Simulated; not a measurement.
**C2H5BO2: single points with varied inputs**

Aim: run C2H5BO2 under a spread of inputs, and see what each costs and gives.

The runs use an electronic-structure code, Gaussian basis; the settings change from run to run.

### Step 1. The molecule

An earlier PBE0-D4 in a triple-zeta def2 set relaxation fixed the geometry.

SMILES `BOC(C)=O`, 10 atoms, charge 0, spin multiplicity 1.

Atoms are counted from 1 here; the program's logs count them from 0.

Bond lengths: B1–O2 1.364 Å, B1–H6 1.194 Å, B1–H7 1.192 Å, O2–C3 1.377 Å, C3–C4 1.492 Å, C3–O5 1.191 Å, C4–H8 1.092 Å, C4–H9 1.087 Å, C4–H10 1.092 Å. Angles: O2–B1–H6 115.5°, O2–B1–H7 120.5°, H6–B1–H7 124.0°, B1–O2–C3 122.4°, O2–C3–C4 110.9°, O2–C3–O5 122.5°, C4–C3–O5 126.5°, C3–C4–H8 109.8°, C3–C4–H9 110.0°, C3–C4–H10 109.3°, H8–C4–H9 110.4°, H8–C4–H10 107.0°, H9–C4–H10 110.3°.

### Step 2. wB97X-V/6-31G*

Options: the search for lower states set to light.

The input, in.yaml:

```yaml
crystal:
  periodic: [false, false, false]
  atoms:
    - {symbol: B, position_ang: [-0.349507, 1.777249, -0.869223]}
    - {symbol: O, position_ang: [-0.610691, 0.581859, -0.265739]}
    - {symbol: C, position_ang: [0.304136, -0.447596, -0.241682]}
    - {symbol: C, position_ang: [0.087071, -1.325664, 0.944914]}
    - {symbol: O, position_ang: [1.118278, -0.600395, -1.096930]}
    - {symbol: H, position_ang: [-1.268485, 2.536996, -0.921701]}
    - {symbol: H, position_ang: [0.745876, 2.025688, -1.269792]}
    - {symbol: H, position_ang: [0.175915, -0.737817, 1.860903]}
    - {symbol: H, position_ang: [0.809871, -2.137232, 0.943639]}
    - {symbol: H, position_ang: [-0.929363, -1.724087, 0.918410]}
basis:
  gaussian: {orbitals: "6-31G*"}
hamiltonian: {xc: {name: wB97X-V}}
scf: {lower_state_search: light}
```

Run with:

```
> dft run in.yaml --threads 4 --pin off --events-out ev --progress --plain --max-ram 10444MiB
```

Log:

```text
Functional definition: wB97X-V
  name "wB97X-V"
  cite "Mardirossian & Head-Gordon, Phys. Chem. Chem. Phys. 16, 9904 (2014) doi:10.1039/C3CP54374A"
  cite "Becke, J. Chem. Phys. 107, 8554 (1997) doi:10.1063/1.475007"
  cite "Vydrov & Van Voorhis, J. Chem. Phys. 133, 244103 (2010) doi:10.1063/1.3521275"
  parameter omega = 0.3/bohr
  parameter cx = 0.167
  parameter cx1 = 0.603
  parameter cx2 = 1.194
  parameter css0 = 0.556
  parameter css1 = -0.257
  parameter cos0 = 1.219
  parameter cos1 = -1.850
  parameter b = 6.0
  parameter c = 0.01
  exchange = spin_sum(e_x_unif_sr(omega)*poly(b97_u_x, 1 - cx, cx1, cx2)) + cx*exact_x_sr(omega) + exact_x_lr(omega)
  correlation = spin_sum(e_c_pw_same_spin*poly(b97_u_same, css0, css1))
      + integral(e_c_pw_opposite_spin*poly(b97_u_opposite, cos0, cos1)) + vv10(b, c)
965 factors; their error is unknown
222 factors; integrals over basis functions are off by at most 4.0e-6 eV
mean field evaluation 1: about -6920.1077 eV, gradient 5.0e1 eV
mean field evaluation 2: about -6919.6699 eV, gradient 5.6e1 eV
mean field evaluation 4: about -6924.6400 eV, gradient 2.9e0 eV
mean field evaluation 8: about -6924.6596 eV, gradient 4.6e-2 eV
mean field evaluation 16: about -6924.6132 eV, gradient 4.2e-5 eV
mean field -6924.61323995 eV, -254.4748428969 hartree, gradient 4.2e-5 eV, S^2 0.000000; 0 other end points of the search recorded, 0 dependent functions left out
reference -6924.61323875 eV, -254.4748428526 hartree; 19, 19 occupied and 66, 66 virtual orbitals, 965 factors
Total energy: -6924.61323875 eV, -254.4748428526 hartree
```

Wall time 2.5 s (4 threads of Arm Neoverse V1, shared host).

### Step 3. PBEsol/def2-mTZVP

Options: multiplicity 3, D4 dispersion, high accuracy, the search for lower states set to off.

Changes to in.yaml since step 2:

```diff
@@ -14,4 +14,7 @@
 basis:
-  gaussian: {orbitals: "6-31G*"}
-hamiltonian: {xc: {name: wB97X-V}}
-scf: {lower_state_search: light}
+  gaussian: {orbitals: def2-mTZVP}
+magnetization: {spin_polarized: true, initial_magnetization: 2}
+hamiltonian: {xc: {name: PBEsol}, dispersion: d4}
+accuracy: high
+scf: {lower_state_search: off}
+output: {forces: true}
```

The command is unchanged.

Log, shortened:

```text
Functional definition: PBEsol
  name "PBEsol"
  cite "Perdew et al., Phys. Rev. Lett. 100, 136406 (2008) doi:10.1103/PhysRevLett.100.136406"
  cite "Perdew, Burke & Ernzerhof, Phys. Rev. Lett. 77, 3865 (1996) doi:10.1103/PhysRevLett.77.3865"
  parent pbesol
[...]
2492 factors; integrals over basis functions are off by at most 4.0e-9 eV
[...]
mean field -6889.91591462 eV, -253.1997397095 hartree, gradient 6.3e-8 eV, S^2 2.004053; 0 other end points of the search recorded, 0 dependent functions left out
[...]
reference -6889.91591892 eV, -253.1997398677 hartree; 20, 18 occupied and 100, 102 virtual orbitals, 2492 factors
Total energy: -6889.96757891 eV, -253.2016383371 hartree
Atom 0 at    -0.349507     1.777249    -0.869223 Å, force    -0.074444     0.059762    -0.195361 eV/Å
Atom 1 at    -0.610691     0.581859    -0.265739 Å, force     0.729874     0.154421    -0.264705 eV/Å
Atom 2 at     0.304136    -0.447596    -0.241682 Å, force    -4.082654    -0.510908     4.064273 eV/Å
Atom 3 at     0.087071    -1.325664     0.944914 Å, force     0.274487     0.122404    -0.382181 eV/Å
Atom 4 at     1.118278    -0.600395    -1.096930 Å, force     3.488311    -0.383406    -3.420971 eV/Å
Atom 5 at    -1.268485     2.536996    -0.921701 Å, force    -0.496313     0.492655     0.026111 eV/Å
Atom 6 at     0.745876     2.025688    -1.269792 Å, force     0.205654     0.453396    -0.265549 eV/Å
Atom 7 at     0.175915    -0.737817     1.860903 Å, force     0.171742     0.204244     0.403499 eV/Å
Atom 8 at     0.809871    -2.137232     0.943639 Å, force     0.197433    -0.360507     0.113716 eV/Å
Atom 9 at    -0.929363    -1.724087     0.918410 Å, force    -0.414089    -0.232061    -0.078831 eV/Å
Dipole moment:    -0.062217    -0.372391     0.414362 e Å
Checks for a lower state left out: stability, starts, cluster_reference, orbital_swaps, neighbouring_geometries, increment
```

It took 4.2 s on 4 threads of Arm Neoverse V1, shared host.

Largest force 5.783 eV/Å, dipole 2.69 D, ⟨S²⟩ 2.004.

### Step 4. PBE/6-31++G**

Set apart from the defaults: multiplicity 3, atoms shaken by 0.08 Å.

The input, in.yaml:

```yaml
crystal:
  periodic: [false, false, false]
  atoms:
    - {symbol: B, position_ang: [-0.275378, 1.811771, -0.893215]}
    - {symbol: O, position_ang: [-0.614493, 0.365778, -0.074507]}
    - {symbol: C, position_ang: [0.203994, -0.289388, -0.193443]}
    - {symbol: C, position_ang: [0.102286, -1.439066, 0.903014]}
    - {symbol: O, position_ang: [1.225336, -0.575087, -1.116754]}
    - {symbol: H, position_ang: [-1.356981, 2.425348, -0.935269]}
    - {symbol: H, position_ang: [0.799765, 1.981249, -1.266877]}
    - {symbol: H, position_ang: [0.174141, -0.630279, 1.885249]}
    - {symbol: H, position_ang: [0.849873, -2.237718, 0.842038]}
    - {symbol: H, position_ang: [-0.968488, -1.580096, 0.814493]}
basis:
  gaussian: {orbitals: "6-31++G**"}
magnetization: {spin_polarized: true, initial_magnetization: 2}
hamiltonian: {xc: {name: PBE}}
```

Same command.

Log:

```text
Functional definition: PBE
  name "PBE"
  cite "Perdew, Burke & Ernzerhof, Phys. Rev. Lett. 77, 3865 (1996) doi:10.1103/PhysRevLett.77.3865"
  parent pbe
  parameter kappa = 0.804
  parameter beta = 0.06672455060314922
  exchange = pbe_x(kappa = kappa, mu = beta*pi^2/3)
  correlation = pbe_c(beta = beta)
1179 factors; their error is unknown
mean field evaluation 1: about -6900.6906 eV, gradient 4.6e1 eV
mean field evaluation 2: about -6874.6526 eV, gradient 8.6e1 eV
mean field evaluation 4: about -6910.1743 eV, gradient 7.8e0 eV
mean field evaluation 8: about -6910.5427 eV, gradient 2.0e-1 eV
mean field evaluation 16: about -6910.4656 eV, gradient 5.1e-4 eV
mean field evaluation 32: about -6909.4871 eV, gradient 7.5e0 eV
mean field -6910.46562269 eV, -253.9549275519 hartree, gradient 9.1e-6 eV, S^2 2.006691; 6 other end points of the search recorded, 0 dependent functions left out
reference -6910.46571251 eV, -253.9549308527 hartree; 20, 18 occupied and 105, 107 virtual orbitals, 1179 factors
Total energy: -6910.46571251 eV, -253.9549308527 hartree
```

Wall time 3.5 s (4 threads of Arm Neoverse V1, shared host).

⟨S²⟩ 2.007.

### Step 5. BHLYP/pcseg-2

Set apart from the defaults: charge -1, multiplicity 2.

The input, in.yaml:

```yaml
crystal:
  periodic: [false, false, false]
  atoms:
    - {symbol: B, position_ang: [-0.349507, 1.777249, -0.869223]}
    - {symbol: O, position_ang: [-0.610691, 0.581859, -0.265739]}
    - {symbol: C, position_ang: [0.304136, -0.447596, -0.241682]}
    - {symbol: C, position_ang: [0.087071, -1.325664, 0.944914]}
    - {symbol: O, position_ang: [1.118278, -0.600395, -1.096930]}
    - {symbol: H, position_ang: [-1.268485, 2.536996, -0.921701]}
    - {symbol: H, position_ang: [0.745876, 2.025688, -1.269792]}
    - {symbol: H, position_ang: [0.175915, -0.737817, 1.860903]}
    - {symbol: H, position_ang: [0.809871, -2.137232, 0.943639]}
    - {symbol: H, position_ang: [-0.929363, -1.724087, 0.918410]}
basis:
  gaussian: {orbitals: pcseg-2}
total_charge: -1
magnetization: {spin_polarized: true, initial_magnetization: 1}
hamiltonian: {xc: {name: BHLYP}}
```

The command is unchanged.

Log:

```text
Functional definition: BHLYP
  name "BHLYP"
  cite "Becke, J. Chem. Phys. 98, 1372 (1993) doi:10.1063/1.464304"
  cite "Becke, Phys. Rev. A 38, 3098 (1988) doi:10.1103/PhysRevA.38.3098"
  cite "Lee, Yang & Parr, Phys. Rev. B 37, 785 (1988) doi:10.1103/PhysRevB.37.785"
  parameter a = 0.5
  exchange = (1 - a)*b88_x + a*exact_x
  correlation = lyp_c
1179 factors; their error is unknown
mean field evaluation 1: about -6921.1250 eV, gradient 2.9e1 eV
mean field evaluation 2: about -6921.6870 eV, gradient 3.0e1 eV
mean field evaluation 4: about -6924.9596 eV, gradient 1.7e0 eV
mean field evaluation 8: about -6924.9773 eV, gradient 1.2e-1 eV
mean field evaluation 16: about -6925.0440 eV, gradient 5.4e-3 eV
mean field evaluation 32: about -6923.8573 eV, gradient 8.6e0 eV
mean field -6925.04400899 eV, -254.4906733668 hartree, gradient 3.5e-5 eV, S^2 0.755884; 4 other end points of the search recorded, 0 dependent functions left out
reference -6925.04420080 eV, -254.4906804160 hartree; 20, 19 occupied and 200, 201 virtual orbitals, 1179 factors
Total energy: -6925.04420080 eV, -254.4906804160 hartree
```

Wall time 6 s (4 threads of Arm Neoverse V1, shared host); peak memory 0.57 GiB.

⟨S²⟩ 0.756.

### Step 6. revPBE/cc-pVDZ

Set apart from the defaults: D3(BJ) with three-body dispersion.

Changes to in.yaml since step 5:

```diff
@@ -14,5 +14,4 @@
 basis:
-  gaussian: {orbitals: pcseg-2}
-total_charge: -1
-magnetization: {spin_polarized: true, initial_magnetization: 1}
-hamiltonian: {xc: {name: BHLYP}}
+  gaussian: {orbitals: cc-pVDZ}
+hamiltonian: {xc: {name: revPBE}, dispersion: d3bjatm}
+output: {forces: true}
```

Launched as before.

Log, shortened:

```text
Functional definition: revPBE
  name "revPBE"
  cite "Zhang & Yang, Phys. Rev. Lett. 80, 890 (1998) doi:10.1103/PhysRevLett.80.890"
  cite "Perdew, Burke & Ernzerhof, Phys. Rev. Lett. 77, 3865 (1996) doi:10.1103/PhysRevLett.77.3865"
[...]
1074 factors; their error is unknown
[...]
mean field -6924.97788230 eV, -254.4882432559 hartree, gradient 1.5e-5 eV, S^2 0.000000; 0 other end points of the search recorded, 0 dependent functions left out
[...]
reference -6924.97792493 eV, -254.4882448224 hartree; 19, 19 occupied and 76, 76 virtual orbitals, 1074 factors
Total energy: -6925.40462890 eV, -254.5039259044 hartree
Atom 0 at    -0.349507     1.777249    -0.869223 Å, force     0.114386     0.321314    -0.189055 eV/Å
Atom 1 at    -0.610691     0.581859    -0.265739 Å, force    -1.083006     0.255576     0.366994 eV/Å
Atom 2 at     0.304136    -0.447596    -0.241682 Å, force    -0.364711    -0.316509     0.932620 eV/Å
Atom 3 at     0.087071    -1.325664     0.944914 Å, force    -0.020998    -0.008047     0.027428 eV/Å
Atom 4 at     1.118278    -0.600395    -1.096930 Å, force     1.432942    -0.321831    -1.499530 eV/Å
Atom 5 at    -1.268485     2.536996    -0.921701 Å, force    -0.395398     0.295703    -0.001217 eV/Å
Atom 6 at     0.745876     2.025688    -1.269792 Å, force     0.444121     0.120866    -0.157918 eV/Å
Atom 7 at     0.175915    -0.737817     1.860903 Å, force     0.025622     0.277468     0.487169 eV/Å
Atom 8 at     0.809871    -2.137232     0.943639 Å, force     0.362700    -0.416092     0.007059 eV/Å
Atom 9 at    -0.929363    -1.724087     0.918410 Å, force    -0.515658    -0.208449     0.026451 eV/Å
Dipole moment:    -0.162027    -0.157010     0.392860 e Å
```

Wall time 0.85 s (4 threads of Arm Neoverse V1, shared host).

Largest force 2.099 eV/Å, dipole 2.18 D.

### Step 7. B97M-V/6-31++G**

Changes to in.yaml since step 6:

```diff
@@ -14,4 +14,3 @@
 basis:
-  gaussian: {orbitals: cc-pVDZ}
-hamiltonian: {xc: {name: revPBE}, dispersion: d3bjatm}
-output: {forces: true}
+  gaussian: {orbitals: "6-31++G**"}
+hamiltonian: {xc: {name: B97M-V}}
```

Same command.

Log, shortened:

```text
Functional definition: B97M-V
  name "B97M-V"
  cite "Mardirossian & Head-Gordon, J. Chem. Phys. 142, 074111 (2015) doi:10.1063/1.4907719"
  cite "Becke, J. Chem. Phys. 107, 8554 (1997) doi:10.1063/1.475007"
  cite "Vydrov & Van Voorhis, J. Chem. Phys. 133, 244103 (2010) doi:10.1063/1.3521275"
  # Of w^i u^j: cxij and so on, Table III.
[...]
  gx(w, u) = cx00 + cx01*u + cx02*u^2 + (cx10 + cx11*u)*w
  gss(w, u) = css00 + css02*u^2 + css10*w + (css32*w^3 + css42*w^4)*u^2
  gos(w, u) = cos00 + cos01*u + cos03*u^3 + cos10*w + cos32*w^3*u^2
[...]
      + integral(e_c_pw_mod_opposite_spin*gos(b97_w_opposite, b97_u_opposite)) + vv10(b, c)
1179 factors; their error is unknown
[...]
mean field -6926.18328280 eV, -254.5325409071 hartree, gradient 5.3e-5 eV, S^2 0.000000; 0 other end points of the search recorded, 0 dependent functions left out
reference -6926.18341564 eV, -254.5325457889 hartree; 19, 19 occupied and 106, 106 virtual orbitals, 1179 factors
Total energy: -6926.18341564 eV, -254.5325457889 hartree
```

It took 4.4 s on 4 threads of Arm Neoverse V1, shared host.

### Step 8. r2SCANh/6-31G

Set apart from the defaults: charge +1, multiplicity 2, density fitting with cc-pVTZ-jkfit, a grid of angular degree 11, D4 dispersion, the search for lower states set to full.

Changes to in.yaml since step 7:

```diff
@@ -14,3 +14,6 @@
 basis:
-  gaussian: {orbitals: "6-31++G**"}
-hamiltonian: {xc: {name: B97M-V}}
+  gaussian: {orbitals: 6-31G, fitting: {mean_field: cc-pVTZ-jkfit}, final_grid: {core_spheres: 5, valence_spheres: 4, degree: 11}}
+total_charge: 1
+magnetization: {spin_polarized: true, initial_magnetization: 1}
+hamiltonian: {xc: {name: r2SCANh}, dispersion: d4}
+scf: {lower_state_search: full}
```

Same command.

Log, shortened:

```text
Functional definition: r2SCANh
  name "r2SCANh"
  cite "Bursch, Neugebauer, Ehlert & Grimme, J. Chem. Phys. 156, 134105 (2022) doi:10.1063/5.0086040"
  cite "Furness, Kaplan, Ning, Perdew & Sun, J. Phys. Chem. Lett. 11, 8208 (2020) doi:10.1021/acs.jpclett.0c02405"
  cite "Furness, Kaplan, Ning, Perdew & Sun, J. Phys. Chem. Lett. 11, 9248 (2020) doi:10.1021/acs.jpclett.0c03077"
  parent r2scan
[...]
545 factors; integrals over basis functions are off by at most 3.4e-3 eV
[...]
mean field -6909.45124265 eV, -253.9176497730 hartree, gradient 8.3e-5 eV, S^2 0.758902; 8 other end points of the search recorded, 0 dependent functions left out
reference -6909.45125239 eV, -253.9176501312 hartree; 19, 18 occupied and 36, 37 virtual orbitals, 545 factors
Total energy: -6909.48657343 eV, -253.9189481552 hartree
```

Wall time 3.7 s (4 threads of Arm Neoverse V1, shared host).

⟨S²⟩ 0.759.

### Step 9. r2SCAN/STO-3G

Set apart from the defaults: charge -1, multiplicity 2, a grid of angular degree 11, D4 dispersion, high accuracy.

Changes to in.yaml since step 8:

```diff
@@ -14,6 +14,7 @@
 basis:
-  gaussian: {orbitals: 6-31G, fitting: {mean_field: cc-pVTZ-jkfit}, final_grid: {core_spheres: 5, valence_spheres: 4, degree: 11}}
-total_charge: 1
+  gaussian: {orbitals: STO-3G, final_grid: {core_spheres: 5, valence_spheres: 4, degree: 11}}
+total_charge: -1
 magnetization: {spin_polarized: true, initial_magnetization: 1}
-hamiltonian: {xc: {name: r2SCANh}, dispersion: d4}
-scf: {lower_state_search: full}
+hamiltonian: {xc: {name: r2SCAN}, dispersion: d4}
+accuracy: high
+output: {forces: true}
```

Launched as before.

Log, shortened:

```text
Functional definition: r2SCAN
  name "r2SCAN"
  cite "Furness, Kaplan, Ning, Perdew & Sun, J. Phys. Chem. Lett. 11, 8208 (2020) doi:10.1021/acs.jpclett.0c02405"
  cite "Furness, Kaplan, Ning, Perdew & Sun, J. Phys. Chem. Lett. 11, 9248 (2020) doi:10.1021/acs.jpclett.0c03077"
  parent r2scan
[...]
627 factors; integrals over basis functions are off by at most 6.3e-9 eV
[...]
mean field -6828.33431114 eV, -250.9366575233 hartree, gradient 7.3e-8 eV, S^2 0.767042; 0 other end points of the search recorded, 0 dependent functions left out
[...]
reference -6828.33431172 eV, -250.9366575444 hartree; 20, 19 occupied and 10, 11 virtual orbitals, 627 factors
Total energy: -6828.38239889 eV, -250.9384247152 hartree
Atom 0 at    -0.349507     1.777249    -0.869223 Å, force     0.438245     1.900319    -1.253179 eV/Å
Atom 1 at    -0.610691     0.581859    -0.265739 Å, force    -2.167770     0.093514     2.120433 eV/Å
Atom 2 at     0.304136    -0.447596    -0.241682 Å, force    -4.009310     1.003909     3.241433 eV/Å
Atom 3 at     0.087071    -1.325664     0.944914 Å, force    -1.012322    -0.364782     1.191635 eV/Å
Atom 4 at     1.118278    -0.600395    -1.096930 Å, force     6.950085    -1.382908    -6.484999 eV/Å
Atom 5 at    -1.268485     2.536996    -0.921701 Å, force     0.491403    -0.263823    -0.018880 eV/Å
Atom 6 at     0.745876     2.025688    -1.269792 Å, force    -0.633660     0.095539     0.019673 eV/Å
Atom 7 at     0.175915    -0.737817     1.860903 Å, force     0.134170    -0.030299     0.625553 eV/Å
Atom 8 at     0.809871    -2.137232     0.943639 Å, force     0.251754    -0.467554     0.233343 eV/Å
Atom 9 at    -0.929363    -1.724087     0.918410 Å, force    -0.442595    -0.583916     0.324987 eV/Å
Dipole moment:     0.000111    -0.871119     0.582820 e Å
```

Wall time 0.85 s (4 threads of Arm Neoverse V1, shared host).

Largest force 9.606 eV/Å, ⟨S²⟩ 0.767.

### Step 10. r2SCAN0/def2-SVPD

Options: atoms shaken by 0.08 Å.

The input, in.yaml:

```yaml
crystal:
  periodic: [false, false, false]
  atoms:
    - {symbol: B, position_ang: [-0.355686, 1.603746, -0.786365]}
    - {symbol: O, position_ang: [-0.672122, 0.617018, -0.257416]}
    - {symbol: C, position_ang: [0.287472, -0.428100, -0.194896]}
    - {symbol: C, position_ang: [0.016661, -1.379071, 0.909688]}
    - {symbol: O, position_ang: [1.036381, -0.717375, -1.084648]}
    - {symbol: H, position_ang: [-1.329059, 2.509754, -0.738820]}
    - {symbol: H, position_ang: [0.569985, 2.079279, -1.224801]}
    - {symbol: H, position_ang: [0.135152, -0.777245, 1.883705]}
    - {symbol: H, position_ang: [0.965850, -2.049136, 0.919650]}
    - {symbol: H, position_ang: [-0.785345, -1.765808, 0.862734]}
basis:
  gaussian: {orbitals: def2-SVPD}
hamiltonian: {xc: {name: r2SCAN0}}
```

The command is unchanged.

Log, shortened:

```text
Functional definition: r2SCAN0
  name "r2SCAN0"
  cite "Bursch, Neugebauer, Ehlert & Grimme, J. Chem. Phys. 156, 134105 (2022) doi:10.1063/5.0086040"
  cite "Furness, Kaplan, Ning, Perdew & Sun, J. Phys. Chem. Lett. 11, 8208 (2020) doi:10.1021/acs.jpclett.0c02405"
  cite "Furness, Kaplan, Ning, Perdew & Sun, J. Phys. Chem. Lett. 11, 9248 (2020) doi:10.1021/acs.jpclett.0c03077"
  parent r2scan
[...]
1187 factors; their error is unknown
[...]
mean field -6914.07323732 eV, -254.0875049444 hartree, gradient 2.2e-5 eV, S^2 0.000000; 0 other end points of the search recorded, 0 dependent functions left out
reference -6914.07324998 eV, -254.0875054094 hartree; 19, 19 occupied and 127, 127 virtual orbitals, 1187 factors
Total energy: -6914.07324998 eV, -254.0875054094 hartree
```

Run time: 2.3 s. Hardware: 4 threads of Arm Neoverse V1, shared host.

### Step 11. All runs side by side

```csv
level,charge,multiplicity,geometry,functions,energy (eV),time
wB97X-V/6-31G*,0,1,relaxed,85,-6924.613,2.5 s
PBEsol/def2-mTZVP,0,3,relaxed,120,-6889.968,4.2 s
PBE/6-31++G**,0,3,shaken,125,-6910.466,3.5 s
BHLYP/pcseg-2,-1,2,relaxed,220,-6925.044,6 s
revPBE/cc-pVDZ,0,1,relaxed,95,-6925.405,0.85 s
B97M-V/6-31++G**,0,1,relaxed,125,-6926.183,4.4 s
r2SCANh/6-31G,1,2,relaxed,55,-6909.487,3.7 s
r2SCAN/STO-3G,-1,2,relaxed,30,-6828.382,0.85 s
r2SCAN0/def2-SVPD,0,1,shaken,146,-6914.073,2.3 s
```

### Step 12. Results

```
                                         quantity                   value
                                             runs                       9
                                         quickest  revPBE/cc-pVDZ, 0.85 s
                                          slowest      BHLYP/pcseg-2, 6 s
spread of total energies, same state and geometry                  1.6 eV
```

**Reading.** Run time spans a factor of 7, from revPBE/cc-pVDZ to BHLYP/pcseg-2. The jobs differ in tasks and options as well as level. Total energies at one charge and spin differ by 2 eV between levels, so only differences within one level mean anything. At the PBE0-D4/def2-TZVP geometry and in the same state, runs without warnings or point charges leave forces up to 2.10 eV/Å (revPBE/cc-pVDZ).
